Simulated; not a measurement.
# CHClGe (singlet): inputs that go wrong at distance Ge2–Cl3 = 4.564 Å

5 inputs are run for CHClGe (singlet) as typed; the log has to tell whether the result can be used and what must change.

The runs use an electronic-structure code, Gaussian basis; the settings change from run to run.

32 further runs of the same task are left out: 30 that didn't finish, 2 set aside as unsound or not needed.

### Step 1. The system

The geometry derives from a PBE0/def2-TZVP stationary point (not a proven minimum). One bond is set to the value named and the two fragments are kept rigid. No spin-orbit coupling is included. The filled d shell of Ge may be among the frozen orbitals whatever the setting's name suggests; the logs give the count.

4 atoms, charge 0, spin multiplicity 1.

Atoms are counted from 1 here; the program's logs count them from 0.

Bond lengths: C1–Ge2 1.736 Å, C1–H4 1.087 Å. Angles: Ge2–C1–H4 133.7°.

### Step 2. Attempt 1

in.yaml

```yaml
crystal:
  periodic: [false, false, false]
  atoms:
    - {symbol: C, position_ang: [0.000000, -0.621895, 2.521966]}
    - {symbol: Ge, position_ang: [0.000000, 0.429004, 1.140299]}
    - {symbol: Cl, position_ang: [0.000000, -0.655463, -3.292987]}
    - {symbol: H, position_ang: [0.000000, -0.451735, 3.595782]}
basis:
  gaussian: {orbitals: STO-3G}
magnetization: {spin_polarized: false}
hamiltonian: {xc: {name: r2SCAN}}
correlation: {method: bccd, electrons: valence}
```

On the command line:

```
dft run in.yaml --threads 1 --pin off --events-out ev --progress --plain --max-ram 2393MiB
```

The log of the run:

```text
Functional definition: r2SCAN
  name "r2SCAN"
  cite "Furness, Kaplan, Ning, Perdew & Sun, J. Phys. Chem. Lett. 11, 8208 (2020) doi:10.1021/acs.jpclett.0c02405"
  cite "Furness, Kaplan, Ning, Perdew & Sun, J. Phys. Chem. Lett. 11, 9248 (2020) doi:10.1021/acs.jpclett.0c03077"
  parent r2scan
  parameter k0 = 0.174
  parameter k1 = 0.065
  parameter a1 = 4.9479
  exchange = r2scan_x(k0 = k0, k1 = k1, a1 = a1)
  correlation = r2scan_c
343 factors; integrals over basis functions are off by at most 2.3e-5 eV
mean field evaluation 1: about -68837.7302 eV, gradient 3.2e2 eV
mean field evaluation 2: about -68837.7099 eV, gradient 3.2e2 eV
mean field evaluation 4: about -68860.6076 eV, gradient 1.7e2 eV
mean field evaluation 8: about -69259.0338 eV, gradient 8.6e1 eV
mean field evaluation 16: about -69287.4230 eV, gradient 1.1e-1 eV
mean field evaluation 32: about -69282.2706 eV, gradient 2.9e1 eV
mean field evaluation 64: about -69287.4232 eV, gradient 1.8e-6 eV
mean field evaluation 96: about -69272.4683 eV, gradient 1.3e1 eV
mean field evaluation 128: about -69287.4186 eV, gradient 1.2e-1 eV
mean field evaluation 160: about -69211.2639 eV, gradient 9.4e1 eV
mean field evaluation 192: about -69251.7138 eV, gradient 8.7e1 eV
mean field -69287.42320627 eV, -2546.2658381280 hartree, gradient 2.4e-7 eV, S^2 0.000000; 11 other end points of the search recorded, 0 dependent functions left out; unrestricted orbitals would lower it
mean field evaluation 224: about -69229.4589 eV, gradient 2.1e-1 eV
unrestricted determinant -69229.48120331 eV, -2544.1365087940 hartree, S^2 1.7102
15 core orbitals not correlated: weight in the atoms' cores, before any rotation towards them, 1.000 or more for the frozen orbitals, at most 0.000 for the correlated occupied ones
reference -69222.16338025 eV, -2543.8675837567 hartree; 13, 13 occupied and 5, 5 virtual orbitals, 343 factors
second order -9.09785606 eV of doubles, -1.78866473 eV of singles
cycle   1  -6.36130765 eV  change    -1.4e0 eV  update   1.6e-1
cycle   2  -7.14792738 eV  change   -7.9e-1 eV  update   1.2e-1
cycle   3  -7.65441070 eV  change   -5.1e-1 eV  update   1.0e-1
cycle   4  -8.04024921 eV  change   -3.9e-1 eV  update   8.5e-2
cycle   5  -8.33963935 eV  change   -3.0e-1 eV  update   7.2e-2
cycle   6  -8.57917893 eV  change   -2.4e-1 eV  update   6.0e-2
cycle   7  -9.54175281 eV  change   -9.6e-1 eV  update   5.0e-2
cycle   8  -9.34090109 eV  change    2.0e-1 eV  update   2.2e-2
cycle   9  -9.28209416 eV  change    5.9e-2 eV  update   2.4e-2
cycle  10  -9.59540869 eV  change   -3.1e-1 eV  update   2.9e-2
cycle  11  -9.72961856 eV  change   -1.3e-1 eV  update   8.9e-3
cycle  12  -9.66075304 eV  change    6.9e-2 eV  update   1.1e-2
cycle  13  -9.63229137 eV  change    2.8e-2 eV  update   4.2e-3
cycle  14  -9.66349547 eV  change   -3.1e-2 eV  update   8.0e-3
cycle  15  -9.71586934 eV  change   -5.2e-2 eV  update   5.1e-3
cycle  16  -9.70991570 eV  change    6.0e-3 eV  update   1.1e-3
cycle  17  -9.71459321 eV  change   -4.7e-3 eV  update   7.2e-4
cycle  18  -9.71073016 eV  change    3.9e-3 eV  update   5.8e-4
cycle  19  -9.71053109 eV  change    2.0e-4 eV  update   4.4e-4
cycle  20  -9.71036851 eV  change    1.6e-4 eV  update   3.4e-4
cycle  21  -9.71030160 eV  change    6.7e-5 eV  update   3.1e-4
cycle  22  -9.71000195 eV  change    3.0e-4 eV  update   3.0e-4
cycle  23  -9.71004703 eV  change   -4.5e-5 eV  update   2.9e-4
cycle  24  -9.71006088 eV  change   -1.4e-5 eV  update   2.9e-4
cycle  25  -9.71001538 eV  change    4.6e-5 eV  update   2.9e-4
cycle  26  -9.71005249 eV  change   -3.7e-5 eV  update   2.9e-4
cycle  27  -9.71006429 eV  change   -1.2e-5 eV  update   2.9e-4
cycle  28  -9.71007955 eV  change   -1.5e-5 eV  update   2.9e-4
cycle  29  -9.71007226 eV  change    7.3e-6 eV  update   2.9e-4
cycle  30  -9.71010233 eV  change   -3.0e-5 eV  update   2.9e-4
cycle  31  -9.71010445 eV  change   -2.1e-6 eV  update   2.9e-4
cycle  32  -9.71028859 eV  change   -1.8e-4 eV  update   2.9e-4
cycle  33  -9.71032233 eV  change   -3.4e-5 eV  update   2.9e-4
cycle  34  -9.71143068 eV  change   -1.1e-3 eV  update   2.9e-4
cycle  35  -9.71028133 eV  change    1.1e-3 eV  update   3.2e-4
cycle  36  -9.73931793 eV  change   -2.9e-2 eV  update   2.9e-4
cycle  37  -9.73052509 eV  change    8.8e-3 eV  update   3.6e-3
cycle  38  -9.73336978 eV  change   -2.8e-3 eV  update   2.7e-3
cycle  39  -9.70986763 eV  change    2.4e-2 eV  update   3.1e-3
cycle  40  -9.71008582 eV  change   -2.2e-4 eV  update   2.8e-4
cycle  41  -9.71148980 eV  change   -1.4e-3 eV  update   2.8e-4
cycle  42  -9.71108043 eV  change    4.1e-4 eV  update   3.2e-4
cycle  43  -9.71035449 eV  change    7.3e-4 eV  update   3.0e-4
cycle  44  -9.70895978 eV  change    1.4e-3 eV  update   2.8e-4
cycle  45  -9.71672888 eV  change   -7.8e-3 eV  update   3.2e-4
cycle  46  -9.72145575 eV  change   -4.7e-3 eV  update   8.5e-4
cycle  47  -9.71056899 eV  change    1.1e-2 eV  update   1.4e-3
cycle  48  -9.75527744 eV  change   -4.5e-2 eV  update   2.9e-4
cycle  49  -9.71367832 eV  change    4.2e-2 eV  update   5.9e-3
cycle  50  -9.73118942 eV  change   -1.8e-2 eV  update   5.1e-4
cycle  51  -9.73020669 eV  change    9.8e-4 eV  update   2.6e-3
cycle  52  -9.73938589 eV  change   -9.2e-3 eV  update   2.5e-3
cycle  53  -9.72812215 eV  change    1.1e-2 eV  update   3.7e-3
cycle  54  -9.72170975 eV  change    6.4e-3 eV  update   2.3e-3
cycle  55  -9.72453788 eV  change   -2.8e-3 eV  update   1.5e-3
cycle  56  -9.73443135 eV  change   -9.9e-3 eV  update   1.8e-3
cycle  57  -9.73605168 eV  change   -1.6e-3 eV  update   3.1e-3
cycle  58  -9.70605295 eV  change    3.0e-2 eV  update   3.3e-3
cycle  59  -9.70980895 eV  change   -3.8e-3 eV  update   5.7e-4
cycle  60  -9.71596504 eV  change   -6.2e-3 eV  update   2.8e-4
cycle  61  -9.70645329 eV  change    9.5e-3 eV  update   7.9e-4
cycle  62  -9.69975877 eV  change    6.7e-3 eV  update   4.9e-4
cycle  63  -9.70763853 eV  change   -7.9e-3 eV  update   1.3e-3
cycle  64  -9.69996418 eV  change    7.7e-3 eV  update   3.6e-4
cycle  65  -9.70347635 eV  change   -3.5e-3 eV  update   1.3e-3
cycle  66  -9.70308337 eV  change    3.9e-4 eV  update   8.9e-4
cycle  67  -9.71676680 eV  change   -1.4e-2 eV  update   9.2e-4
cycle  68  -9.70956325 eV  change    7.2e-3 eV  update   9.1e-4
cycle  69  -9.71198222 eV  change   -2.4e-3 eV  update   3.4e-4
cycle  70  -9.74041109 eV  change   -2.8e-2 eV  update   4.3e-4
cycle  71  -9.73534138 eV  change    5.1e-3 eV  update   4.1e-3
cycle  72  -9.72515921 eV  change    1.0e-2 eV  update   3.2e-3
cycle  73  -9.72205285 eV  change    3.1e-3 eV  update   1.9e-3
cycle  74  -9.72074801 eV  change    1.3e-3 eV  update   1.5e-3
cycle  75  -9.79837158 eV  change   -7.8e-2 eV  update   1.3e-3
cycle  76  -9.79341845 eV  change    5.0e-3 eV  update   1.1e-2
cycle  77  -9.78693555 eV  change    6.5e-3 eV  update   1.0e-2
cycle  78  -9.77531742 eV  change    1.2e-2 eV  update   9.5e-3
cycle  79  -9.74595013 eV  change    2.9e-2 eV  update   8.1e-3
cycle  80  -9.70772158 eV  change    3.8e-2 eV  update   4.4e-3
cycle  81  -9.70715100 eV  change    5.7e-4 eV  update   4.3e-4
cycle  82  -9.71344218 eV  change   -6.3e-3 eV  update   4.8e-4
cycle  83  -9.72712872 eV  change   -1.4e-2 eV  update   5.4e-4
cycle  84  -9.71346490 eV  change    1.4e-2 eV  update   2.3e-3
cycle  85  -9.71964462 eV  change   -6.2e-3 eV  update   4.7e-4
cycle  86  -9.71706085 eV  change    2.6e-3 eV  update   1.2e-3
cycle  87  -9.72287638 eV  change   -5.8e-3 eV  update   8.7e-4
cycle  88  -9.73802920 eV  change   -1.5e-2 eV  update   1.6e-3
cycle  89  -9.73420095 eV  change    3.8e-3 eV  update   3.4e-3
cycle  90  -9.73467798 eV  change   -4.8e-4 eV  update   3.0e-3
cycle  91  -9.74418452 eV  change   -9.5e-3 eV  update   3.0e-3
cycle  92  -9.74906221 eV  change   -4.9e-3 eV  update   4.2e-3
cycle  93  -9.71481216 eV  change    3.4e-2 eV  update   4.8e-3
cycle  94  -9.71569220 eV  change   -8.8e-4 eV  update   7.0e-4
cycle  95  -9.71550663 eV  change    1.9e-4 eV  update   7.6e-4
cycle  96  -9.71851495 eV  change   -3.0e-3 eV  update   7.0e-4
cycle  97  -9.76786928 eV  change   -4.9e-2 eV  update   1.0e-3
cycle  98  -9.75582591 eV  change    1.2e-2 eV  update   7.1e-3
cycle  99  -9.75161891 eV  change    4.2e-3 eV  update   5.6e-3
cycle 100  -9.71932078 eV  change    3.2e-2 eV  update   5.2e-3
cycle 101  -9.72864108 eV  change   -9.3e-3 eV  update   1.1e-3
cycle 102  -9.72249825 eV  change    6.1e-3 eV  update   2.3e-3
cycle 103  -9.70896418 eV  change    1.4e-2 eV  update   1.5e-3
cycle 104  -9.71547910 eV  change   -6.5e-3 eV  update   3.3e-4
cycle 105  -9.71304349 eV  change    2.4e-3 eV  update   7.6e-4
cycle 106  -9.71366347 eV  change   -6.2e-4 eV  update   4.3e-4
cycle 107  -9.71043063 eV  change    3.2e-3 eV  update   5.1e-4
cycle 108  -9.71039303 eV  change    3.8e-5 eV  update   2.8e-4
cycle 109  -9.74764206 eV  change   -3.7e-2 eV  update   2.8e-4
cycle 110  -9.73317357 eV  change    1.4e-2 eV  update   4.6e-3
cycle 111  -9.73438075 eV  change   -1.2e-3 eV  update   2.8e-3
cycle 112  -9.72386027 eV  change    1.1e-2 eV  update   3.0e-3
cycle 113  -9.69711815 eV  change    2.7e-2 eV  update   1.7e-3
cycle 114  -9.69732641 eV  change   -2.1e-4 eV  update   1.7e-3
cycle 115  -9.69771997 eV  change   -3.9e-4 eV  update   1.7e-3
cycle 116  -9.69771454 eV  change    5.4e-6 eV  update   1.6e-3
cycle 117  -9.69866887 eV  change   -9.5e-4 eV  update   1.6e-3
cycle 118  -9.69878985 eV  change   -1.2e-4 eV  update   1.5e-3
cycle 119  -9.69629539 eV  change    2.5e-3 eV  update   1.5e-3
cycle 120  -9.70671565 eV  change   -1.0e-2 eV  update   1.8e-3
cycle 121  -9.72500057 eV  change   -1.8e-2 eV  update   5.1e-4
cycle 122  -9.71683740 eV  change    8.2e-3 eV  update   1.8e-3
cycle 123  -9.73278012 eV  change   -1.6e-2 eV  update   9.6e-4
cycle 124  -9.77384467 eV  change   -4.1e-2 eV  update   2.7e-3
cycle 125  -9.70567435 eV  change    6.8e-2 eV  update   7.8e-3
cycle 126  -9.71147918 eV  change   -5.8e-3 eV  update   6.8e-4
cycle 127  -9.71125440 eV  change    2.2e-4 eV  update   3.1e-4
cycle 128  -9.70944618 eV  change    1.8e-3 eV  update   2.9e-4
cycle 129  -9.71365016 eV  change   -4.2e-3 eV  update   3.0e-4
cycle 130  -9.71379693 eV  change   -1.5e-4 eV  update   4.8e-4
cycle 131  -9.71362789 eV  change    1.7e-4 eV  update   5.0e-4
cycle 132  -9.71047650 eV  change    3.2e-3 eV  update   4.7e-4
cycle 133  -9.69318960 eV  change    1.7e-2 eV  update   2.8e-4
cycle 134  -9.70320439 eV  change   -1.0e-2 eV  update   2.3e-3
cycle 135  -9.83286830 eV  change   -1.3e-1 eV  update   9.0e-4
cycle 136  -9.77799981 eV  change    5.5e-2 eV  update   1.6e-2
cycle 137  -9.76118819 eV  change    1.7e-2 eV  update   8.3e-3
cycle 138  -9.70699899 eV  change    5.4e-2 eV  update   6.2e-3
cycle 139  -9.71682890 eV  change   -9.8e-3 eV  update   5.6e-4
cycle 140  -9.71579664 eV  change    1.0e-3 eV  update   7.9e-4
cycle 141  -9.71324719 eV  change    2.5e-3 eV  update   6.7e-4
cycle 142  -9.71387765 eV  change   -6.3e-4 eV  update   4.0e-4
cycle 143  -9.71258291 eV  change    1.3e-3 eV  update   4.6e-4
cycle 144  -9.71514671 eV  change   -2.6e-3 eV  update   3.6e-4
cycle 145  -9.70962808 eV  change    5.5e-3 eV  update   6.0e-4
cycle 146  -9.71619643 eV  change   -6.6e-3 eV  update   2.9e-4
cycle 147  -9.70950501 eV  change    6.7e-3 eV  update   7.7e-4
cycle 148  -9.68483096 eV  change    2.5e-2 eV  update   3.4e-4
cycle 149  -9.72406379 eV  change   -3.9e-2 eV  update   3.3e-3
cycle 150  -9.72105241 eV  change    3.0e-3 eV  update   1.7e-3
cycle 151  -9.71812812 eV  change    2.9e-3 eV  update   1.4e-3
cycle 152  -9.71683409 eV  change    1.3e-3 eV  update   9.7e-4
cycle 153  -9.72078375 eV  change   -3.9e-3 eV  update   7.9e-4
cycle 154  -9.71286718 eV  change    7.9e-3 eV  update   1.2e-3
cycle 155  -9.73827199 eV  change   -2.5e-2 eV  update   3.8e-4
cycle 156  -9.70657073 eV  change    3.2e-2 eV  update   3.4e-3
cycle 157  -9.71246370 eV  change   -5.9e-3 eV  update   6.2e-4
cycle 158  -9.70061327 eV  change    1.2e-2 eV  update   3.3e-4
cycle 159  -9.70267588 eV  change   -2.1e-3 eV  update   1.4e-3
cycle 160  -9.70192031 eV  change    7.6e-4 eV  update   1.1e-3
cycle 161  -9.70149565 eV  change    4.2e-4 eV  update   1.2e-3
cycle 162  -9.70404094 eV  change   -2.5e-3 eV  update   1.3e-3
cycle 163  -9.70460021 eV  change   -5.6e-4 eV  update   9.2e-4
cycle 164  -9.71236889 eV  change   -7.8e-3 eV  update   8.9e-4
cycle 165  -9.86938256 eV  change   -1.6e-1 eV  update   4.0e-4
cycle 166  -9.74662410 eV  change    1.2e-1 eV  update   2.2e-2
cycle 167  -9.78489961 eV  change   -3.8e-2 eV  update   4.9e-3
cycle 168  -9.76675946 eV  change    1.8e-2 eV  update   1.0e-2
cycle 169  -9.74024912 eV  change    2.7e-2 eV  update   7.1e-3
cycle 170  -9.75207685 eV  change   -1.2e-2 eV  update   3.6e-3
cycle 171  -9.75135509 eV  change    7.2e-4 eV  update   5.1e-3
cycle 172  -9.81208740 eV  change   -6.1e-2 eV  update   5.0e-3
cycle 173  -9.74840144 eV  change    6.4e-2 eV  update   1.3e-2
cycle 174  -9.76405175 eV  change   -1.6e-2 eV  update   4.7e-3
cycle 175  -9.70374160 eV  change    6.0e-2 eV  update   6.6e-3
cycle 176  -9.71014899 eV  change   -6.4e-3 eV  update   9.9e-4
cycle 177  -9.70561678 eV  change    4.5e-3 eV  update   2.9e-4
cycle 178  -9.70434395 eV  change    1.3e-3 eV  update   7.2e-4
cycle 179  -9.70389203 eV  change    4.5e-4 eV  update   8.7e-4
cycle 180  -9.70420172 eV  change   -3.1e-4 eV  update   9.2e-4
cycle 181  -9.70445243 eV  change   -2.5e-4 eV  update   8.9e-4
cycle 182  -9.70773863 eV  change   -3.3e-3 eV  update   8.6e-4
cycle 183  -9.73128767 eV  change   -2.4e-2 eV  update   4.6e-4
cycle 184  -9.77343099 eV  change   -4.2e-2 eV  update   2.8e-3
cycle 185  -9.71565054 eV  change    5.8e-2 eV  update   7.7e-3
cycle 186  -9.71328874 eV  change    2.4e-3 eV  update   6.0e-4
cycle 187  -9.71002239 eV  change    3.3e-3 eV  update   3.6e-4
cycle 188  -9.70580183 eV  change    4.2e-3 eV  update   3.1e-4
cycle 189  -9.70643104 eV  change   -6.3e-4 eV  update   7.3e-4
cycle 190  -9.70418993 eV  change    2.2e-3 eV  update   6.4e-4
cycle 191  -9.70349037 eV  change    7.0e-4 eV  update   9.3e-4
cycle 192  -9.70569391 eV  change   -2.2e-3 eV  update   1.0e-3
cycle 193  -9.70568117 eV  change    1.3e-5 eV  update   7.5e-4
cycle 194  -10.45753047 eV  change   -7.5e-1 eV  update   7.4e-4
cycle 195  -10.33343415 eV  change    1.2e-1 eV  update   1.1e-1
cycle 196  -9.97708398 eV  change    3.6e-1 eV  update   5.4e-2
cycle 197  -9.98139744 eV  change   -4.3e-3 eV  update   2.9e-2
cycle 198  -9.80348463 eV  change    1.8e-1 eV  update   1.8e-2
cycle 199  -9.74252282 eV  change    6.1e-2 eV  update   5.5e-3
cycle 200  -9.72474903 eV  change    1.8e-2 eV  update   2.7e-3
cycle 201  -9.71901221 eV  change    5.7e-3 eV  update   1.3e-3
cycle 202  -9.71211259 eV  change    6.9e-3 eV  update   8.7e-4
cycle 203  -9.71073427 eV  change    1.4e-3 eV  update   5.1e-4
cycle 204  -9.70864346 eV  change    2.1e-3 eV  update   3.7e-4
cycle 205  -9.70758823 eV  change    1.1e-3 eV  update   2.9e-4
cycle 206  -9.70722280 eV  change    3.7e-4 eV  update   2.6e-4
cycle 207  -9.70690153 eV  change    3.2e-4 eV  update   2.5e-4
cycle 208  -9.70679718 eV  change    1.0e-4 eV  update   2.5e-4
cycle 209  -9.70668076 eV  change    1.2e-4 eV  update   2.5e-4
cycle 210  -9.70675377 eV  change   -7.3e-5 eV  update   2.5e-4
cycle 211  -9.70677061 eV  change   -1.7e-5 eV  update   2.5e-4
cycle 212  -9.70672955 eV  change    4.1e-5 eV  update   2.5e-4
cycle 213  -9.70677218 eV  change   -4.3e-5 eV  update   2.5e-4
cycle 214  -9.70670945 eV  change    6.3e-5 eV  update   2.5e-4
cycle 215  -9.70674554 eV  change   -3.6e-5 eV  update   2.5e-4
cycle 216  -9.70670925 eV  change    3.6e-5 eV  update   2.5e-4
cycle 217  -9.70669497 eV  change    1.4e-5 eV  update   2.5e-4
cycle 218  -9.70664242 eV  change    5.3e-5 eV  update   2.5e-4
cycle 219  -9.70665666 eV  change   -1.4e-5 eV  update   2.5e-4
cycle 220  -9.70673944 eV  change   -8.3e-5 eV  update   2.5e-4
cycle 221  -9.70680276 eV  change   -6.3e-5 eV  update   2.5e-4
cycle 222  -9.70679302 eV  change    9.7e-6 eV  update   2.5e-4
cycle 223  -9.70681676 eV  change   -2.4e-5 eV  update   2.5e-4
cycle 224  -9.70676371 eV  change    5.3e-5 eV  update   2.5e-4
cycle 225  -9.70682189 eV  change   -5.8e-5 eV  update   2.5e-4
cycle 226  -9.70677390 eV  change    4.8e-5 eV  update   2.5e-4
cycle 227  -9.70673554 eV  change    3.8e-5 eV  update   2.5e-4
cycle 228  -9.70668581 eV  change    5.0e-5 eV  update   2.5e-4
cycle 229  -9.70659396 eV  change    9.2e-5 eV  update   2.5e-4
cycle 230  -9.70655959 eV  change    3.4e-5 eV  update   2.5e-4
cycle 231  -9.70630115 eV  change    2.6e-4 eV  update   2.4e-4
cycle 232  -9.70643002 eV  change   -1.3e-4 eV  update   2.4e-4
cycle 233  -9.70633591 eV  change    9.4e-5 eV  update   2.4e-4
cycle 234  -9.70629623 eV  change    4.0e-5 eV  update   2.5e-4
cycle 235  -9.70632959 eV  change   -3.3e-5 eV  update   2.5e-4
cycle 236  -9.70666498 eV  change   -3.4e-4 eV  update   2.4e-4
cycle 237  -9.71101231 eV  change   -4.3e-3 eV  update   2.4e-4
cycle 238  -9.70973861 eV  change    1.3e-3 eV  update   6.4e-4
cycle 239  -9.70761139 eV  change    2.1e-3 eV  update   4.7e-4
cycle 240  -9.71847272 eV  change   -1.1e-2 eV  update   2.5e-4
cycle 241  -9.70815058 eV  change    1.0e-2 eV  update   1.7e-3
cycle 242  -9.73355853 eV  change   -2.5e-2 eV  update   3.0e-4
cycle 243  -9.71104466 eV  change    2.3e-2 eV  update   3.8e-3
cycle 244  -9.70923397 eV  change    1.8e-3 eV  update   6.6e-4
cycle 245  -9.72887642 eV  change   -2.0e-2 eV  update   3.9e-4
cycle 246  -9.70696009 eV  change    2.2e-2 eV  update   3.2e-3
cycle 247  -9.72960225 eV  change   -2.3e-2 eV  update   2.8e-4
cycle 248  -9.72929269 eV  change    3.1e-4 eV  update   3.4e-3
cycle 249  -9.72451717 eV  change    4.8e-3 eV  update   3.4e-3
cycle 250  -9.71983311 eV  change    4.7e-3 eV  update   2.9e-3
cycle 251  -9.75419490 eV  change   -3.4e-2 eV  update   2.1e-3
cycle 252  -9.73198209 eV  change    2.2e-2 eV  update   8.4e-3
cycle 253  -9.76151131 eV  change   -3.0e-2 eV  update   4.3e-3
cycle 254  -9.74892088 eV  change    1.3e-2 eV  update   9.7e-3
cycle 255  -9.72762085 eV  change    2.1e-2 eV  update   7.4e-3
cycle 256  -9.76287576 eV  change   -3.5e-2 eV  update   3.5e-3
cycle 257  -9.76782696 eV  change   -5.0e-3 eV  update   1.0e-2
cycle 258  -9.71394551 eV  change    5.4e-2 eV  update   1.1e-2
cycle 259  -9.71965114 eV  change   -5.7e-3 eV  update   1.0e-3
cycle 260  -9.72171260 eV  change   -2.1e-3 eV  update   1.9e-3
cycle 261  -9.72151328 eV  change    2.0e-4 eV  update   2.3e-3
cycle 262  -9.70640715 eV  change    1.5e-2 eV  update   2.3e-3
cycle 263  -9.70358596 eV  change    2.8e-3 eV  update   2.5e-4
cycle 264  -9.70333143 eV  change    2.5e-4 eV  update   6.7e-4
cycle 265  -9.71114117 eV  change   -7.8e-3 eV  update   7.4e-4
cycle 266  -9.71174374 eV  change   -6.0e-4 eV  update   5.3e-4
cycle 267  -9.73133884 eV  change   -2.0e-2 eV  update   5.9e-4
cycle 268  -9.71202685 eV  change    1.9e-2 eV  update   3.6e-3
cycle 269  -9.70538684 eV  change    6.6e-3 eV  update   6.7e-4
cycle 270  -9.70307529 eV  change    2.3e-3 eV  update   3.5e-4
cycle 271  -9.70536832 eV  change   -2.3e-3 eV  update   6.3e-4
cycle 272  -9.70996635 eV  change   -4.6e-3 eV  update   3.4e-4
cycle 273  -9.70810038 eV  change    1.9e-3 eV  update   5.0e-4
cycle 274  -9.70710558 eV  change    9.9e-4 eV  update   2.9e-4
cycle 275  -9.70762473 eV  change   -5.2e-4 eV  update   2.5e-4
cycle 276  -9.70748982 eV  change    1.3e-4 eV  update   2.6e-4
cycle 277  -10.07193177 eV  change   -3.6e-1 eV  update   2.6e-4
cycle 278  -9.70857310 eV  change    3.6e-1 eV  update   4.3e-2
cycle 279  -9.70766376 eV  change    9.1e-4 eV  update   3.9e-4
cycle 280  -9.71073900 eV  change   -3.1e-3 eV  update   2.9e-4
cycle 281  -9.71325970 eV  change   -2.5e-3 eV  update   6.7e-4
cycle 282  -9.71349547 eV  change   -2.4e-4 eV  update   1.0e-3
cycle 283  -9.71398187 eV  change   -4.9e-4 eV  update   1.1e-3
cycle 284  -9.71384253 eV  change    1.4e-4 eV  update   1.1e-3
cycle 285  -9.71516018 eV  change   -1.3e-3 eV  update   1.1e-3
cycle 286  -9.71793171 eV  change   -2.8e-3 eV  update   1.3e-3
cycle 287  -9.87432741 eV  change   -1.6e-1 eV  update   1.7e-3
cycle 288  -9.73503610 eV  change    1.4e-1 eV  update   2.9e-2
cycle 289  -9.77622891 eV  change   -4.1e-2 eV  update   4.3e-3
cycle 290  -9.76655725 eV  change    9.7e-3 eV  update   1.1e-2
cycle 291  -9.76998213 eV  change   -3.4e-3 eV  update   9.5e-3
cycle 292  -9.72323962 eV  change    4.7e-2 eV  update   1.0e-2
cycle 293  -9.72003350 eV  change    3.2e-3 eV  update   2.6e-3
cycle 294  -9.74267955 eV  change   -2.3e-2 eV  update   2.1e-3
cycle 295  -9.71151915 eV  change    3.1e-2 eV  update   5.6e-3
cycle 296  -9.71019999 eV  change    1.3e-3 eV  update   8.4e-4
cycle 297  -9.70833239 eV  change    1.9e-3 eV  update   6.6e-4
cycle 298  -9.71710803 eV  change   -8.8e-3 eV  update   4.0e-4
cycle 299  -9.71652334 eV  change    5.8e-4 eV  update   1.6e-3
Error: not converged in 300 cycles: update norm 1.483e-3, energy change 2.500e-3 eV, smallest ratio of the change in the update to the step in singles and doubles: 5.4e-5
```

Wall time 14 s (1 thread of Intel Xeon Platinum 8488C, shared host).

Diagnosis: The run did not converge. It says: «not converged in 300 cycles: update norm 1.483e-3, energy change 2.500e-3 eV, smallest ratio of the change in the update to the step in singles and doubles: 5.4e-5». 

(Continued in part 2 of 2.)
